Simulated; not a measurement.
# NbP2: pulling the crystal apart

The task, for NbP2: open the crystal across a (0 0 1) plane.

Method: DFT PBEsol, scalar-relativistic, plane waves, PAW.

2 further runs of the same task are left out: 2 set aside as unsound or not needed.

## (1) The system as given

It takes space group C2/m (No. 12, monoclinic). Conventional cell: a = 8.818 Å, b = 3.240 Å, c = 7.495 Å, α = 90.00°, β = 118.94°, γ = 90.00°. Nb (site symmetry m) is surrounded by 8 P at 2.56 to 2.61 Å. Around P (site symmetry m) lie 5 Nb at 2.58 to 2.61 Å. P (site symmetry m) is surrounded by 1 P at 2.21 Å and 3 Nb at 2.56 Å.

Structure file:

```
CELL_PARAMETERS angstrom
0.00000 3.24038 0.00000
-4.40904 1.62019 -0.00910
1.53866 0.00000 13.12183
ATOMIC_POSITIONS crystal
Nb 0.44077 0.11846 0.39997
Nb 0.94077 0.11846 0.89997
Nb 0.05923 0.88154 0.10003
Nb 0.55923 0.88154 0.60003
P 0.14789 0.70422 0.44932
P 0.64789 0.70422 0.94932
P 0.35211 0.29578 0.05068
P 0.85211 0.29578 0.55068
P 0.87143 0.25715 0.26296
P 0.37143 0.25715 0.76296
P 0.62857 0.74285 0.23704
P 0.12857 0.74285 0.73704
```

It goes back to an entry of the Materials Project, which need not be the stable form.

It is built from the cell relaxed beforehand with the same method (15.62 Å³/atom).

## (2) The undisturbed cell

The input, input.yaml:

```yaml
crystal:
  lattice:
    - [0.0, 3.2403848325, 0.0]
    - [-4.4090430852, 1.6201924163, -0.0091012879]
    - [1.5386611045, 0.0, 13.1218336745]
  atoms:
    - { symbol: Nb, position: [0.4407683485, 0.1184633031, 0.3999742834] }
    - { symbol: Nb, position: [0.9407683485, 0.1184633031, 0.8999742834] }
    - { symbol: Nb, position: [0.0592316515, 0.8815366969, 0.1000257166] }
    - { symbol: Nb, position: [0.5592316515, 0.8815366969, 0.6000257166] }
    - { symbol: P, position: [0.1478890151, 0.7042219699, 0.4493234072] }
    - { symbol: P, position: [0.6478890151, 0.7042219699, 0.9493234072] }
    - { symbol: P, position: [0.3521109849, 0.2957780301, 0.0506765928] }
    - { symbol: P, position: [0.8521109849, 0.2957780301, 0.5506765928] }
    - { symbol: P, position: [0.8714254604, 0.2571490793, 0.2629576492] }
    - { symbol: P, position: [0.3714254604, 0.2571490793, 0.7629576492] }
    - { symbol: P, position: [0.6285745396, 0.7428509207, 0.2370423508] }
    - { symbol: P, position: [0.1285745396, 0.7428509207, 0.7370423508] }
basis:
  ecutwfc: 420
kpoints:
  mp_grid: { grid: [15, 11, 4] }
hamiltonian:
  xc: pbesol
scf:
  occupations: { method: gaussian, width: 0.15 }
output:
  forces: true
  stress: true
  eigenvalues: true
  write_density: true
  write_potential: true
  elf: true
  volumetric_format: npy
```

On the command line:

```console
$ dft run input.yaml --threads 2 --pin off --max-ram 5120MiB --backend cpu --events-out ev --progress --plain --runs-dir out
```

Output:

```text
Warning: crystal.symmetry: narrowed to the stabiliser of the k-point mesh — unitary ops 8 → 4; excluded 4 operations that carry a point of the 15×11×4 mesh (shift [0, 0, 0]) off the mesh (the run samples exactly the mesh kpoints.mp_grid names, as under crystal.symmetry.detect: false, and its converged state has the mesh's symmetry, not the crystal's; ε∞, the Born charges and the force constants of a linear response (`dielectric:` by the response, `phonons.method: dfpt`) are averaged over those of the crystal's operations that the state keeps within a tolerance, where `mesh_tensors`, `unaveraged_element` or `gamma_mean_max_change_ev_ang2` stands beside them; a row that `dielectric.field_direction` solves alone is averaged likewise, with nothing beside; a Γ-centred mesh of equal divisions is mapped onto itself by every operation and keeps the whole group, as does a half-shifted one under kpoints.further_shifts: images)
Warning: RAYON_NUM_THREADS=2 ignored (pool sized by the plan → 2); use --threads N
Engine: dft, aarch64-unknown-linux-gnu
Pseudopotentials: kind: paw
Pseudopotential: Nb, paw, valence charge 13, recommended cutoff 420 eV (normal), Nb.paw
Pseudopotential: P, paw, valence charge 5, recommended cutoff 420 eV (normal), P.paw
Functional definition: PBEsol
  exchange = pbesol_x
  correlation = pbesol_c
Crystal: 12 atoms, lattice volume = 187.426 Å³
Basis set: ecut = 420 eV, 3665 PW (Γ), exchange–correlation on 48×64×180 points (8 copies of the dense FFT grid, shifted against one another)
Bands: 58, of which v1, the nominal top of the filled ones, is band 46 counted from 1 (45 counted from 0)
Symmetry: 4 space group operations
k-points: 331 of 660
Non-local potential: Nb, projectors of the file, l = 0: 3, l = 1: 2, l = 2: 2, l = 3: 1
Non-local potential: P, projectors of the file, l = 0: 2, l = 1: 2, l = 2: 2
PAW form: soft (Blöchl's): semilocal exchange-correlation on the pseudo side does not see the compensation charge
PAW frozen core: Nb, regenerated for the run's functional, and the local potential with it (the file was generated under x = pbe(κ = 0.804, μ = 0.2195149727645171), c = pbe(β = 0.06672455060314922))
PAW frozen core: P, regenerated for the run's functional, and the local potential with it (the file was generated under x = pbe(κ = 0.804, μ = 0.2195149727645171), c = pbe(β = 0.06672455060314922))
PAW one-centre angular grid: Nb, 590 points (default); XC on 64 Gauss nodes
PAW one-centre angular grid: P, 110 points (default); XC on 64 Gauss nodes
Initial density: superposition of atomic densities (neutral atoms: chi_scale 0, normalization atom), corrected by the library's trained network
Initial wavefunctions: pseudopotential atomic-orbital guess
Functional: x = pbesol(κ = 0.804, μ = 0.12345679012345678), c = pbesol(β = 0.046)
SCF iter   1: F=—  HF=-23911.707523 eV  |F-HF|=—  |Δ(HF+E_count)|=         —  Δρ=6.12e-3  dr2=6.20e-2  ethr=1.77e-3  ⟨swp⟩=6.4  Hψ=81911  notcnv=0
preconditioner: auto → Kerker (q_TF=auto, 2.423 Å⁻¹)  [metal: Δε(μ)=0.005 eV  Ē_g=7.292 eV  σ=0.150 eV  W_gap=0.02  n_scr=46 (ndim 8)  ℏωp=21.0 eV  f_vac=0.000  D(μ)=0.86/eV (n_scr^D=2)]
SCF iter   2: F=—  HF=-23911.705254 eV  |F-HF|=—  |Δ(HF+E_count)|=   2.27e-3  Δρ=3.45e-3  dr2=2.03e-2  ethr=6.73e-5  ⟨swp⟩=1.0  Hψ=22177  notcnv=0
SCF iter   3: F=—  HF=-23911.704515 eV  |F-HF|=—  |Δ(HF+E_count)|=   7.39e-4  Δρ=2.83e-4  dr2=4.65e-4  ethr=2.21e-5  ⟨swp⟩=2.1  Hψ=24521  notcnv=0
SCF iter   4: F=—  HF=-23911.704444 eV  |F-HF|=—  |Δ(HF+E_count)|=   7.16e-5  Δρ=1.07e-4  dr2=4.88e-5  ethr=5.05e-7  ⟨swp⟩=2.1  Hψ=25248  notcnv=0
SCF iter   5: F=—  HF=-23911.704460 eV  |F-HF|=—  |Δ(HF+E_count)|=   1.69e-5  Δρ=1.89e-5  dr2=1.44e-6  ethr=5.31e-8  ⟨swp⟩=2.0  Hψ=23833  notcnv=0
SCF iter   6: F=-23911.704460 eV  HF=-23911.704460 eV  |F-HF|=2.04e-8  |Δ(HF+E_count)|=   1.63e-7  Δρ=4.72e-6  dr2=5.34e-8  ethr=1.09e-10  ⟨swp⟩=14.2  Hψ=139010  notcnv=0
SCF 1 converged in 6 iterations: F = -23911.704460 eV  dr2 = 5.34e-8
SCF converged after 6 iterations
Free energy (F): -23911.704460 eV
Harris-Foulkes:  -23911.704460 eV  (|F-HF|=2.04e-8)
Internal energy: -23911.694838 eV  (E = F + TS)
E sigma→0 (E₀):  -23911.699649 eV
Entropy (-TS):   -0.009622 eV (-0.802 meV/atom)
Fermi energy:    13.300979 eV
--- Per-component energies (eV) ---
  E_band       = -253.158755
  E_kinetic    = 2158.584756
  E_local      = -4210.521520  (includes V_loc(G=0)·N_el)
  E_nonlocal   = 751.360015
  E_hartree    = 1446.319291
  E_xc         = -1197.398667
  E_vxc        = -1350.813917  (∫ρ·V_xc dr)
  E_paw        = -16502.763531  (= ΣΔE_a)
  E_vpaw       = -494.403901  (= ΣTr[D̂ρ^β])
  E_aug_tail   = 0.000053  (compensation charges beyond the density's cutoff)
  E_ewald      = -6358.398840
  E_core_change = 1.123604  (= ΣΔE_core)
  E_smearing   = -0.009622  (= −TS)
  E_closure    = -0.000000  (closes the sum)
  Σ components = -23911.704460   (vs F -23911.704460, Δ=0.00e0)
--- Forces (eV/Å), atoms counted from 1 ---
  atom   1  Nb     0.00141910     0.00021190     0.00193112
  atom   2  Nb     0.00141910     0.00021190     0.00193112
  atom   3  Nb    -0.00141910    -0.00021190    -0.00193112
  atom   4  Nb    -0.00141910    -0.00021190    -0.00193112
  atom   5  P      0.00120077    -0.00010372     0.00111685
  atom   6  P      0.00120077    -0.00010372     0.00111685
  atom   7  P     -0.00120077     0.00010372    -0.00111685
  atom   8  P     -0.00120077     0.00010372    -0.00111685
  atom   9  P      0.00271336     0.00009674    -0.00142567
  atom  10  P      0.00271336     0.00009674    -0.00142567
  atom  11  P     -0.00271336    -0.00009674     0.00142567
  atom  12  P     -0.00271336    -0.00009674     0.00142567
  max |Σ_I F_I| component: 8.67e-19 eV/Å
--- Stress (GPa, compression-positive) ---
        0.016037      -0.000321       0.006920
       -0.000321      -0.025723      -0.001184
        0.006920      -0.001184      -0.004173
  P = ⅓ Tr σ = -0.0046 GPa (-0.046 kbar)
--- Band table (eV; the first three rows and the last of 331) ---
  k-point 0: bands = ["-41.3291", "-41.3285", "-41.2894", "-41.2887", "-17.7235", "-17.7011", "-17.5418", "-17.5296", "-17.4859", "-17.4840", "-17.3567", "-17.3547", "-17.3135", "-17.3122", "-17.3114", "-17.2984", "-0.4839", "0.0429", "0.6526", "1.6247", "3.6297", "4.0233", "5.6493", "5.6770", "6.8726", "7.4144", "7.9611", "8.0736", "8.1089", "8.7777", "9.5574", "10.6518", "10.9981", "11.0365", "11.0687", "11.1096", "11.1183", "11.2152", "11.3464", "11.3554", "11.8903", "12.0710", "12.3959", "12.8026", "12.9886", "13.0927", "13.1911", "14.0258", "14.6466", "15.0155", "15.5594", "15.8553", "15.9657", "16.0633", "16.3487", "16.3880", "17.0151", "17.2525"]
  k-point 1: bands = ["-41.3290", "-41.3286", "-41.2893", "-41.2888", "-17.7204", "-17.7046", "-17.5397", "-17.5311", "-17.4857", "-17.4844", "-17.3565", "-17.3550", "-17.3132", "-17.3117", "-17.3102", "-17.3004", "-0.4353", "-0.0931", "0.8414", "1.4938", "3.7086", "3.9822", "5.6546", "5.6744", "6.9058", "7.2624", "8.0216", "8.0734", "8.2114", "8.6774", "9.7490", "10.6209", "10.7774", "10.8300", "10.9877", "11.0532", "11.2350", "11.3453", "11.4027", "11.4333", "12.0692", "12.1898", "12.3536", "12.6852", "12.7322", "12.8687", "13.6846", "14.1994", "14.7595", "14.7981", "15.2152", "15.4746", "16.0894", "16.1101", "16.6121", "16.6501", "17.0855", "17.1882"]
  k-point 2: bands = ["-41.3288", "-41.3288", "-41.2891", "-41.2891", "-17.7128", "-17.7128", "-17.5351", "-17.5351", "-17.4851", "-17.4851", "-17.3558", "-17.3558", "-17.3124", "-17.3124", "-17.3053", "-17.3053", "-0.2954", "-0.2954", "1.1850", "1.1850", "3.8635", "3.8635", "5.6659", "5.6659", "7.0354", "7.0354", "8.0688", "8.0688", "8.4450", "8.4450", "10.2004", "10.2004", "10.7083", "10.7083", "10.9959", "10.9959", "11.3280", "11.3280", "11.4800", "11.4800", "12.3392", "12.3392", "12.3976", "12.3976", "12.6400", "12.6400", "14.2337", "14.2337", "14.7017", "14.7017", "15.0599", "15.0599", "16.1215", "16.1215", "16.9665", "16.9665", "17.0127", "17.0127"]
  k-point 330: bands = ["-41.3023", "-41.3022", "-41.2639", "-41.2638", "-17.7087", "-17.7085", "-17.6531", "-17.6492", "-17.6384", "-17.6366", "-17.5084", "-17.5071", "-17.4450", "-17.4449", "-17.2654", "-17.2644", "1.8509", "1.8718", "2.7086", "2.7154", "3.5662", "3.7356", "4.2705", "4.4302", "7.1702", "7.2085", "7.7990", "7.8548", "8.1610", "8.5332", "8.9040", "8.9431", "9.5561", "9.6186", "9.7808", "10.3599", "10.4749", "10.8556", "10.9988", "11.2945", "11.3464", "11.4694", "11.7110", "11.7486", "12.1427", "12.3167", "14.0353", "14.6663", "14.7497", "15.2131", "15.4758", "15.6930", "16.3048", "16.3485", "16.5670", "16.6278", "16.8580", "16.9343"]
```

Run time: 1.8 min. Hardware: 2 threads of Arm Neoverse V2, shared host; peak memory 2.2 GiB.

Density in a lattice plane of the grid's cell (edges 3.24 and 13.21 Å, at 0.118 of the third edge), which holds Nb.

Values in e/Å³, 12 rows by 6 columns:
```
5.08 1.82 0.27 0.23 0.95 4.76
1.00 0.46 0.37 0.37 0.40 0.82
0.17 0.38 0.64 0.65 0.48 0.20
0.12 0.18 0.36 0.41 0.23 0.13
0.57 0.44 0.40 0.42 0.42 0.55
0.47 0.38 0.30 0.29 0.35 0.46
0.22 0.92 4.78 5.11 1.89 0.26
0.37 0.40 0.86 1.03 0.47 0.37
0.65 0.48 0.21 0.17 0.38 0.65
0.41 0.23 0.13 0.12 0.18 0.36
0.42 0.42 0.54 0.56 0.44 0.40
0.28 0.35 0.46 0.47 0.38 0.29
```
Columns run along the first of these edges and rows up along the second, over one cell in 6 and 12 even steps from the bottom left corner. Atoms in the plane (fractional): Nb at (0.44, 0.40), Nb at (0.94, 0.90).

ELF in the same plane.

Values, 12 rows by 6 columns:
```
0.50 0.62 0.18 0.24 0.39 0.68
0.41 0.24 0.60 0.67 0.31 0.34
0.20 0.62 0.67 0.61 0.71 0.29
0.15 0.23 0.43 0.46 0.29 0.16
0.82 0.61 0.20 0.18 0.45 0.80
0.61 0.55 0.29 0.25 0.48 0.61
0.24 0.40 0.67 0.52 0.62 0.18
0.67 0.31 0.34 0.39 0.26 0.60
0.59 0.71 0.30 0.21 0.62 0.67
0.45 0.28 0.15 0.15 0.23 0.42
0.18 0.46 0.79 0.81 0.60 0.19
0.25 0.49 0.62 0.61 0.56 0.29
```
Columns run along the first of these edges and rows up along the second, over one cell in 6 and 12 even steps from the bottom left corner. Atoms in the plane (fractional): Nb at (0.44, 0.40), Nb at (0.94, 0.90).

Both are smooth fields of the valence electrons: close to the nuclei they are not physical.

The highest ELF values outside the cores: 0.93 in the shell around P, 0.8 Å from P; 0.93 on the P–Nb line, 0.8 Å from P; 0.89 on the P–P line, 0.9 Å from P.

The cell is repeated 2 times, 12 atoms in all. The reference gives a free energy of -23911.7045 eV, pressure 0.00 GPa, largest force 0.003 eV/Å and gap on the mesh none (metal).

(Continued in part 2 of 2.)
